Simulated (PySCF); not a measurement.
**Bh⁹²⁺, Hs⁹³⁺, Mt⁹⁴⁺: ionisation energies with spin-orbit coupling**

Wanted: the ionisation energy of these ions, up a ladder of methods.

Method: two-component X2C-1e, generalised determinants. Code: PySCF 2.14.0.

## Step 1: The atom as given

| Item | Value |
| --- | --- |
| Elements | bohrium (Z = 107), hassium (Z = 108), meitnerium (Z = 109) |
| Basis | one for each species, given in its step |
| Hamiltonian | two-component X2C-1e, Gaussian nucleus, no Breit or QED terms; spin-orbit coupling, run by run: off; screened by Boettger's factors |
| Core shells frozen in the correlated runs | 1s2 (for Bh⁹²⁺) |
| State 1 | Bh⁹²⁺: [Ne] 3s2 3p3; 3p1/2 filled at m_j = -1/2, +1/2; 3p3/2 filled at m_j = +3/2 |
| State 2 | Hs⁹³⁺: [Ne] 3s2 3p3; 3p1/2 filled at m_j = -1/2, +1/2; 3p3/2 filled at m_j = +3/2 |
| State 3 | Mt⁹⁴⁺: [Ne] 3s2 3p3; 3p1/2 filled at m_j = -1/2, +1/2; 3p3/2 filled at m_j = +3/2 |
| Needed too, but not shown | Bh⁹³⁺ [Ne] 3s2 3p2 (3P), Hs⁹⁴⁺ [Ne] 3s2 3p2 (3P), Mt⁹⁵⁺ [Ne] 3s2 3p2 (3P) |
| Methods | GHF, GMP2 |

The outer shells:

Bh92+ [Ne] 3s2 3p3
```
[Ne] core
3s [↑↓]
3p [↑ ][↑ ][↑ ]
```

Hs93+ [Ne] 3s2 3p3
```
[Ne] core
3s [↑↓]
3p [↑ ][↑ ][↑ ]
```

Mt94+ [Ne] 3s2 3p3
```
[Ne] core
3s [↑↓]
3p [↑ ][↑ ][↑ ]
```

All steps ran in one process of a driver on top of PySCF, which takes the settings above as its task.

It was started by

```console
$ OMP_NUM_THREADS=1 python sorun2.py TASK.json OUT
```

The integrals over 110 functions and the set-up took 0.9 s of CPU time.

## Step 2: Bh⁹²⁺, method by method

Basis: an uncontracted even-tempered set (17 s from 44 bohr⁻², ratio 2.4; 15 p from 57 bohr⁻², ratio 2.4; 4 d from 190 bohr⁻², ratio 2.6; 4 f from 280 bohr⁻², ratio 2.6).

#### GHF (spin-free)

What it wrote:

```text
cycle= 1 E= -28990.0760758980  delta_E= -2.9e+04  |FDS-SDF|= 0.447
cycle= 2 E= -28990.0889916986  delta_E= -0.0129  |FDS-SDF|= 0.0187
cycle= 3 E= -28990.0889995236  delta_E= -7.83e-06  |FDS-SDF|= 0.000532
cycle= 4 E= -28990.0889995293  delta_E= -5.65e-09  |FDS-SDF|= 5.05e-06
```

It took 5.7 s on 1 thread of Neoverse-N1, shared host, the integrals not counted.

Occupied spinors (without spin-orbit coupling the j labels only name the start):

```csv
spinor shell,electrons,mean energy (eV),weight of the nominal j,rms radius (bohr)
1s1/2,2,-179853.6,1.000,0.0118
2s1/2,2,-43383.7,1.000,0.0478
2p3/2,4,-35851.3,0.833,0.0475
2p1/2,2,-35851.3,0.667,0.0475
3s1/2,2,-17203.6,1.000,0.118
3p3/2,1,-15113.7,1.000,0.124
3p1/2,2,-15113.7,0.500,0.124
```

M_J = 3/2, ⟨J²⟩ = 3.750, ⟨L²⟩ = 0.000, ⟨S²⟩ = 3.750.

#### GMP2 (spin-free)

The driver printed no log here.

Time after the integrals: 4.1 s (1 thread of Neoverse-N1, shared host).

With 13 electrons correlated and 44 very high virtual spinors dropped, the MP2 correlation energy is -0.62957 hartree. Largest pairs: 2p1/2-2p3/2 -0.1016, 2p3/2-2p3/2 -0.1012, 3p1/2-3s1/2 -0.0628, 2p3/2-2s1/2 -0.0499, 2p3/2-3s1/2 -0.0406.

#### GHF (screened spin-orbit)

What it wrote:

```text
cycle= 1 E= -29294.3713301039  delta_E= -2.93e+04  |FDS-SDF|= 2.37
cycle= 2 E= -29294.4418497284  delta_E= -0.0705  |FDS-SDF|= 0.0347
cycle= 3 E= -29294.4419002192  delta_E= -5.05e-05  |FDS-SDF|= 0.000967
cycle= 4 E= -29294.4419003743  delta_E= -1.55e-07  |FDS-SDF|= 6.93e-05
cycle= 5 E= -29294.4419003759  delta_E= -1.62e-09  |FDS-SDF|= 1.39e-06
```

It took 11 s on 1 thread of Neoverse-N1, shared host, the integrals not counted.

Occupied spinors:

```csv
spinor shell,electrons,mean energy (eV),weight of the nominal j,rms radius (bohr)
1s1/2,2,-179600.0,1.000,0.0118
2s1/2,2,-43292.7,1.000,0.0479
2p1/2,2,-42364.6,1.000,0.0393
2p3/2,4,-33820.5,1.000,0.0506
3s1/2,2,-17173.2,1.000,0.118
3p1/2,2,-16837.1,1.000,0.110
3p3/2,1,-14512.7,1.000,0.129
```

M_J = 3/2, ⟨J²⟩ = 3.750, ⟨L²⟩ = 2.798, ⟨S²⟩ = 1.580.

#### GMP2 (screened spin-orbit)

No log was kept for this step.

It took 2.2 s on 1 thread of Neoverse-N1, shared host, the integrals not counted.

With 13 electrons correlated and 44 very high virtual spinors dropped, the MP2 correlation energy is -0.66745 hartree. Largest pairs: 2p3/2-2p3/2 -0.1014, 2p1/2-2p3/2 -0.0960, 2p3/2-3p1/2 -0.0561, 2p3/2-2s1/2 -0.0496, 3p1/2-3s1/2 -0.0462.

## Step 3: Hs⁹³⁺

Basis: an uncontracted even-tempered set (17 s from 44 bohr⁻², ratio 2.4; 15 p from 58 bohr⁻², ratio 2.4; 4 d from 190 bohr⁻², ratio 2.6; 4 f from 290 bohr⁻², ratio 2.6).

#### GHF (spin-free)

What it wrote:

```text
cycle= 1 E= -29672.1917547425  delta_E= -2.97e+04  |FDS-SDF|= 0.456
cycle= 2 E= -29672.2048713187  delta_E= -0.0131  |FDS-SDF|= 0.0191
cycle= 3 E= -29672.2048791397  delta_E= -7.82e-06  |FDS-SDF|= 0.00054
cycle= 4 E= -29672.2048791454  delta_E= -5.68e-09  |FDS-SDF|= 5.11e-06
```

It took 5.6 s on 1 thread of Neoverse-N1, shared host, the integrals not counted.

Occupied spinors (without spin-orbit coupling the j labels only name the start):

```csv
spinor shell,electrons,mean energy (eV),weight of the nominal j,rms radius (bohr)
1s1/2,2,-184269.4,1.000,0.0116
2s1/2,2,-44551.8,1.000,0.0470
2p1/2,2,-36644.6,0.667,0.0469
2p3/2,4,-36644.6,0.833,0.0469
3s1/2,2,-17649.9,1.000,0.116
3p1/2,2,-15456.0,0.500,0.122
3p3/2,1,-15456.0,1.000,0.122
```

M_J = 3/2, ⟨J²⟩ = 3.750, ⟨L²⟩ = 0.000, ⟨S²⟩ = 3.750.

#### GMP2 (spin-free)

No log was kept for this step.

Time after the integrals: 3.9 s (1 thread of Neoverse-N1, shared host).

With 13 electrons correlated and 44 very high virtual spinors dropped, the MP2 correlation energy is -0.63601 hartree. Largest pairs: 2p1/2-2p3/2 -0.1020, 2p3/2-2p3/2 -0.1015, 3p1/2-3s1/2 -0.0638, 2p3/2-2s1/2 -0.0503, 2p3/2-3s1/2 -0.0411.

#### GHF (screened spin-orbit)

What it wrote:

```text
cycle= 1 E= -29997.3815688418  delta_E= -3e+04  |FDS-SDF|= 2.48
cycle= 2 E= -29997.4556059374  delta_E= -0.074  |FDS-SDF|= 0.036
cycle= 3 E= -29997.4556555863  delta_E= -4.96e-05  |FDS-SDF|= 0.000983
cycle= 4 E= -29997.4556557179  delta_E= -1.32e-07  |FDS-SDF|= 6.44e-05
cycle= 5 E= -29997.4556557193  delta_E= -1.34e-09  |FDS-SDF|= 1.33e-06
```

It took 11 s on 1 thread of Neoverse-N1, shared host, the integrals not counted.

Occupied spinors:

```csv
spinor shell,electrons,mean energy (eV),weight of the nominal j,rms radius (bohr)
1s1/2,2,-183999.1,1.000,0.0116
2s1/2,2,-44455.0,1.000,0.0471
2p1/2,2,-43516.6,1.000,0.0386
2p3/2,4,-34527.7,1.000,0.0501
3s1/2,2,-17617.7,1.000,0.116
3p1/2,2,-17276.7,1.000,0.108
3p3/2,1,-14829.0,1.000,0.127
```

M_J = 3/2, ⟨J²⟩ = 3.750, ⟨L²⟩ = 2.806, ⟨S²⟩ = 1.587.

#### GMP2 (screened spin-orbit)

The driver printed no log here.

Time after the integrals: 2.2 s (1 thread of Neoverse-N1, shared host).

With 13 electrons correlated and 44 very high virtual spinors dropped, the MP2 correlation energy is -0.67339 hartree. Largest pairs: 2p3/2-2p3/2 -0.1017, 2p1/2-2p3/2 -0.0960, 2p3/2-3p1/2 -0.0568, 2p3/2-2s1/2 -0.0499, 3p1/2-3s1/2 -0.0465.

## Step 4: Mt⁹⁴⁺: the ladder of methods

Basis: an even-tempered Gaussian basis (17 s from 45 bohr⁻², ratio 2.4; 15 p from 59 bohr⁻², ratio 2.4; 4 d from 200 bohr⁻², ratio 2.6; 4 f from 290 bohr⁻², ratio 2.6).

#### GHF (spin-free)

What it wrote:

```text
cycle= 1 E= -30368.0437177248  delta_E= -3.04e+04  |FDS-SDF|= 0.466
cycle= 2 E= -30368.0570444396  delta_E= -0.0133  |FDS-SDF|= 0.0195
cycle= 3 E= -30368.0570522715  delta_E= -7.83e-06  |FDS-SDF|= 0.000548
cycle= 4 E= -30368.0570522772  delta_E= -5.76e-09  |FDS-SDF|= 5.18e-06
```

Time after the integrals: 5.8 s (1 thread of Neoverse-N1, shared host).

Occupied spinors (without spin-orbit coupling the j labels only name the start):

```csv
spinor shell,electrons,mean energy (eV),weight of the nominal j,rms radius (bohr)
1s1/2,2,-188786.0,1.000,0.0114
2s1/2,2,-45750.3,1.000,0.0462
2p3/2,4,-37448.7,0.833,0.0464
2p1/2,2,-37448.7,0.667,0.0464
3s1/2,2,-18106.0,1.000,0.114
3p1/2,2,-15803.1,0.500,0.121
3p3/2,1,-15803.1,1.000,0.121
```

M_J = 3/2, ⟨J²⟩ = 3.750, ⟨L²⟩ = 0.000, ⟨S²⟩ = 3.750.

#### GMP2 (spin-free)

This step left no log, only its results.

It took 4 s on 1 thread of Neoverse-N1, shared host, the integrals not counted.

With 13 electrons correlated and 44 very high virtual spinors dropped, the MP2 correlation energy is -0.63491 hartree. Largest pairs: 2p1/2-2p3/2 -0.1024, 2p3/2-2p3/2 -0.1019, 3p1/2-3s1/2 -0.0620, 2p3/2-2s1/2 -0.0507, 2p3/2-3s1/2 -0.0416.

#### GHF (screened spin-orbit)

What it wrote:

```text
cycle= 1 E= -30715.5619092839  delta_E= -3.07e+04  |FDS-SDF|= 2.59
cycle= 2 E= -30715.6396385835  delta_E= -0.0777  |FDS-SDF|= 0.0374
cycle= 3 E= -30715.6396874771  delta_E= -4.89e-05  |FDS-SDF|= 0.00101
cycle= 4 E= -30715.6396875897  delta_E= -1.13e-07  |FDS-SDF|= 5.99e-05
cycle= 5 E= -30715.6396875907  delta_E= -1.04e-09  |FDS-SDF|= 1.26e-06
```

Time after the integrals: 12 s (1 thread of Neoverse-N1, shared host).

Occupied spinors:

```csv
spinor shell,electrons,mean energy (eV),weight of the nominal j,rms radius (bohr)
1s1/2,2,-188497.9,1.000,0.0114
2s1/2,2,-45647.5,1.000,0.0463
2p1/2,2,-44699.4,1.000,0.0379
2p3/2,4,-35242.7,1.000,0.0495
3s1/2,2,-18072.0,1.000,0.114
3p1/2,2,-17726.6,1.000,0.107
3p3/2,1,-15149.2,1.000,0.126
```

M_J = 3/2, ⟨J²⟩ = 3.750, ⟨L²⟩ = 2.815, ⟨S²⟩ = 1.594.

#### GMP2 (screened spin-orbit)

This step left no log, only its results.

Time after the integrals: 2.2 s (1 thread of Neoverse-N1, shared host).

With 13 electrons correlated and 44 very high virtual spinors dropped, the MP2 correlation energy is -0.67446 hartree. Largest pairs: 2p3/2-2p3/2 -0.1020, 2p1/2-2p3/2 -0.0962, 2p3/2-3p1/2 -0.0575, 2p3/2-2s1/2 -0.0503, 2p3/2-3s1/2 -0.0464.

## Step 5: The energy differences

Ionisation energy: Bh⁹²⁺ [Ne] 3s2 3p3 [3p1/2^2 3p3/2^1, M_J = 3/2] → Bh⁹³⁺ [Ne] 3s2 3p2 [3p1/2^2, M_J = 0].

```csv
method,value (eV),less the reference (eV)
GHF (spin-free),15112.9,+612.9
GMP2 (spin-free),15113.8,+613.8
GHF (screened spin-orbit),14511.9,+11.9
GMP2 (screened spin-orbit),14512.9,+12.9
```

Reference: 14500 ± 400 eV (theoretical estimate listed by NIST; NIST Atomic Spectra Database, ionization energies). For this ion Breit and QED terms and the two-electron picture change, all absent here, are large against electron correlation. The spin-free rows relax to the high-spin LS determinant and lack the spin-orbit shift.

Ionisation energy: Hs⁹³⁺ [Ne] 3s2 3p3 [3p1/2^2 3p3/2^1, M_J = 3/2] → Hs⁹⁴⁺ [Ne] 3s2 3p2 [3p1/2^2, M_J = 0].

```csv
method,value (eV),less the reference (eV)
GHF (spin-free),15455.2,+655.2
GMP2 (spin-free),15456.1,+656.1
GHF (screened spin-orbit),14828.3,+28.3
GMP2 (screened spin-orbit),14829.2,+29.2
```

Reference: 14800 ± 400 eV (theoretical estimate listed by NIST; NIST Atomic Spectra Database, ionization energies). For this ion Breit and QED terms and the two-electron picture change, all absent here, are large against electron correlation. The spin-free rows relax to the high-spin LS determinant and lack the spin-orbit shift.

Ionisation energy: Mt⁹⁴⁺ [Ne] 3s2 3p3 [3p1/2^2 3p3/2^1, M_J = 3/2] → Mt⁹⁵⁺ [Ne] 3s2 3p2 [3p1/2^2, M_J = 0].

```csv
method,value (eV),less the reference (eV)
GHF (spin-free),15802.3,+702.3
GMP2 (spin-free),15803.1,+703.1
GHF (screened spin-orbit),15148.4,+48.4
GMP2 (screened spin-orbit),15149.4,+49.4
```

Reference: 15100 ± 400 eV (theoretical estimate listed by NIST; NIST Atomic Spectra Database, ionization energies). For this ion Breit and QED terms and the two-electron picture change, all absent here, are large against electron correlation. The spin-free rows relax to the high-spin LS determinant and lack the spin-orbit shift.

The differences also use runs on Bh⁹³⁺ [Ne] 3s2 3p2 (3P), Hs⁹⁴⁺ [Ne] 3s2 3p2 (3P), Mt⁹⁵⁺ [Ne] 3s2 3p2 (3P), which are not shown here.

## Step 6: Summary of results

```
                quantity                                                                                  value
ionisation energy, Bh⁹²⁺  GHF (spin-free) 15112.9, GMP2 (screened spin-orbit) 14512.9 eV; reference 14500 ± 400
ionisation energy, Hs⁹³⁺  GHF (spin-free) 15455.2, GMP2 (screened spin-orbit) 14829.2 eV; reference 14800 ± 400
ionisation energy, Mt⁹⁴⁺  GHF (spin-free) 15802.3, GMP2 (screened spin-orbit) 15149.4 eV; reference 15100 ± 400
```

In words: For the first difference the methods span 601.89 eV, from GHF (screened spin-orbit) (14511.9) to GMP2 (spin-free) (15113.8). The reference is uncertain or not like for like (spin-orbit coupling or other relativistic terms), so no ranking of close methods is drawn. Spin-orbit coupling moves the first difference by -600.947 eV at GMP2. All values hold for this basis alone; no basis-set limit was taken.
